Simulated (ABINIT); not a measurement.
HfB:

```xyz
2
Lattice="0.0000 2.3100 2.3100 2.3100 0.0000 2.3100 2.3100 2.3100 0.0000" Properties=species:S:1:pos:R:3 pbc="T T T"
Hf    2.3100    2.3100    2.3100
B     0.0000    0.0000    0.0000
```

Base run:

- Program: ABINIT 10.8.3 (patched build)
- Functional: revPBE
- Potentials or basis: JTH PAW PBE v2.0
- Cutoff: 626 eV
- k mesh: 10 × 10 × 10
- Occupations: fermi-dirac, width 0.05 eV
- Spin: no spin polarisation

Its results: band gap on the k mesh none (metal or under the smearing width); pressure 33.4 GPa.

Q: The run is repeated on the same cell with these changes: functional from revPBE to LDA. What comes out?

A: Band gap on the k mesh none (metal or under the smearing width); pressure 19.3 GPa.

LDA binds more tightly than revPBE, so the same cell stands under less pressure.

Caveats: the PAW data sets were made with another functional, which shifts forces and pressure a little; spin-orbit coupling is left out, which moves the levels of the heavy elements; the pressure on the cell as given is tens of GPa (some runs).

Wall time of the runs with 2 atoms in the input: LDA band structure, 44 s; revPBE band structure, 44 s. They ran on one thread of Arm Neoverse V1. Launch command: `abinit run.abi > log 2>&1`. This isn't a like-for-like benchmark. The hosts were shared with other jobs.
